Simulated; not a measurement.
# Cu(CO)Me (C₂H₃CuO): trial inputs and their diagnosis

2 inputs were typed for Cu(CO)Me (C₂H₃CuO). Each is run as it stands; the log then has to tell whether the result can be used.

The runs use an electronic-structure code, Gaussian basis; the settings change from run to run.

## Step 1: The relaxed structure

The geometry comes from an earlier relaxation with PBE-D4/def2-SVP; it is a stationary point, not always the lowest conformer.

7 atoms, charge 0, spin multiplicity 1.

Atoms are counted from 1 here; the program's logs count them from 0.

Bond lengths: Cu1–C2 1.821 Å, Cu1–C4 1.919 Å, C2–O3 1.149 Å, C4–H5 1.112 Å, C4–H6 1.111 Å, C4–H7 1.111 Å. Angles: C2–Cu1–C4 179.0°, Cu1–C2–O3 178.7°, Cu1–C4–H5 111.5°, Cu1–C4–H6 111.5°, Cu1–C4–H7 111.5°, H5–C4–H6 107.3°, H5–C4–H7 107.3°, H6–C4–H7 107.4°.

## Step 2: Try 1

in.yaml

```yaml
crystal:
  periodic: [false, false, false]
  atoms:
    - {symbol: Cu, position_ang: [0.119422, -0.012318, 0.654568]}
    - {symbol: C, position_ang: [0.082914, 0.157085, 2.492352]}
    - {symbol: O, position_ang: [-0.143193, 0.067915, 3.506119]}
    - {symbol: C, position_ang: [0.099915, -0.014694, -1.288193]}
    - {symbol: H, position_ang: [-1.136503, -0.008717, -1.710862]}
    - {symbol: H, position_ang: [0.512856, -0.859266, -1.805558]}
    - {symbol: H, position_ang: [0.625582, 0.946928, -1.682103]}
basis:
  gaussian: {orbitals: def2-mTZVPP}
hamiltonian: {xc: {name: HF}}
scf: {lower_state_search: off}
relax: {f_tol: 0.001, max_steps: 1}
```

Run with:

```
$ dft run in.yaml --threads 4 --pin off --events-out ev --progress --plain --max-ram 3916MiB
```

Log:

```text
Functional definition: HF
  name "HF"
  cite "Fock, Z. Phys. 61, 126 (1930) doi:10.1007/BF01340294"
  parent pbe
  exchange = exact_x
  correlation = 0
these checks for a lower state are left out or cut short: stability, starts, cluster_reference, orbital_swaps, neighbouring_geometries, increment
1149 factors; integrals over basis functions are off by at most 3.1e-4 eV
mean field evaluation 1: about -48736.9561 eV, gradient 6.7e1 eV
mean field evaluation 2: about -48737.2164 eV, gradient 6.7e1 eV
mean field evaluation 4: about -48742.7032 eV, gradient 9.1e0 eV
mean field evaluation 8: about -48742.8974 eV, gradient 8.7e-1 eV
mean field evaluation 16: about -48742.9006 eV, gradient 2.3e-6 eV
mean field -48742.90057768 eV, -1791.2685571052 hartree, gradient 2.3e-6 eV, S^2 0.000000; 0 other end points of the search recorded, 0 dependent functions left out
the calculation of the forces begins
reference -48742.90057768 eV, -1791.2685571052 hartree; 26, 26 occupied and 84, 84 virtual orbitals, 1149 factors
relax step   1: F+E_penalty+E_count = -48742.90057768 eV  Δ(F+E_penalty+E_count) = +0.000e0 eV  max|allowed force component| = 1.065e1 eV/Å  Δτ_max = 0.0000 Å  (32 SCF iters, accepted)
Error: geometry relaxation did not converge after 1 steps: max|allowed force component| = 1.06e1 eV/Å (threshold 1.0e-3). Raise `relax.max_steps` over both its present limit and 1, loosen `relax.f_tol`, or start from a geometry closer to equilibrium. Where this run's directory can be resumed (`checkpoint.write`), a resume goes on for up to `relax.max_steps` more
```

Wall time 1.1 s (4 threads of Arm Neoverse V1, shared host).

**Diagnosis.** It stopped unconverged. The relaxation is allowed too few steps for its threshold. The start was also shaken off the relaxed geometry, so there is far to go. To mend it, raise relax.max_steps.

## Step 3: Try 2

in.yaml

```yaml
crystal:
  periodic: [false, false, false]
  atoms:
    - {symbol: Cu, position_ang: [0.023855, -0.010499, 0.586869]}
    - {symbol: C, position_ang: [0.021785, -0.008200, 2.407677]}
    - {symbol: O, position_ang: [-0.003905, 0.004409, 3.555912]}
    - {symbol: C, position_ang: [-0.005616, 0.001585, -1.331792]}
    - {symbol: H, position_ang: [-1.045528, -0.019224, -1.723748]}
    - {symbol: H, position_ang: [0.525008, -0.879300, -1.753458]}
    - {symbol: H, position_ang: [0.484391, 0.911239, -1.741450]}
basis:
  gaussian: {orbitals: cc-pVDZ, final_grid: {core_spheres: 1, valence_spheres: 1, degree: 3}}
hamiltonian: {xc: {name: r2SCAN}}
```

The command is unchanged.

Log, shortened:

```text
Functional definition: r2SCAN
  name "r2SCAN"
  cite "Furness, Kaplan, Ning, Perdew & Sun, J. Phys. Chem. Lett. 11, 8208 (2020) doi:10.1021/acs.jpclett.0c02405"
  cite "Furness, Kaplan, Ning, Perdew & Sun, J. Phys. Chem. Lett. 11, 9248 (2020) doi:10.1021/acs.jpclett.0c03077"
  parent r2scan
[...]
1207 factors; their error is unknown
[...]
a density is far from that of the atoms, so the factors are made again for it
1220 factors; integrals over basis functions are off by at most 2.7e-4 eV
[...]
mean field -49112.35005234 eV, -1804.8455748770 hartree, gradient 9.0e-6 eV, S^2 0.000000; 12 other end points of the search recorded, 0 dependent functions left out
reference -49112.35007526 eV, -1804.8455757193 hartree; 26, 26 occupied and 74, 74 virtual orbitals, 1220 factors
Total energy: -49112.35007526 eV, -1804.8455757193 hartree
```

Wall time 21 s (4 threads of Arm Neoverse V1, shared host).

**Diagnosis.** The run converged, but a converged run isn't a right one. The integration grid is far too coarse. Its energy carries the error of the grid. To mend it, drop final_grid and take the default grid.

## Step 4: How the tries ended

| try | level | ended | cause | time |
| --- | --- | --- | --- | --- |
| 1 | HF/def2-mTZVPP | not converged | the relaxation is allowed too few steps for its threshold | 1.1 s |
| 2 | r2SCAN/cc-pVDZ | converged | the integration grid is far too coarse | 21 s |

1 not converged, 1 converged. The dangerous case is the input that converges on a wrong geometry, charge, spin, basis or grid: often only a look at the input shows it.
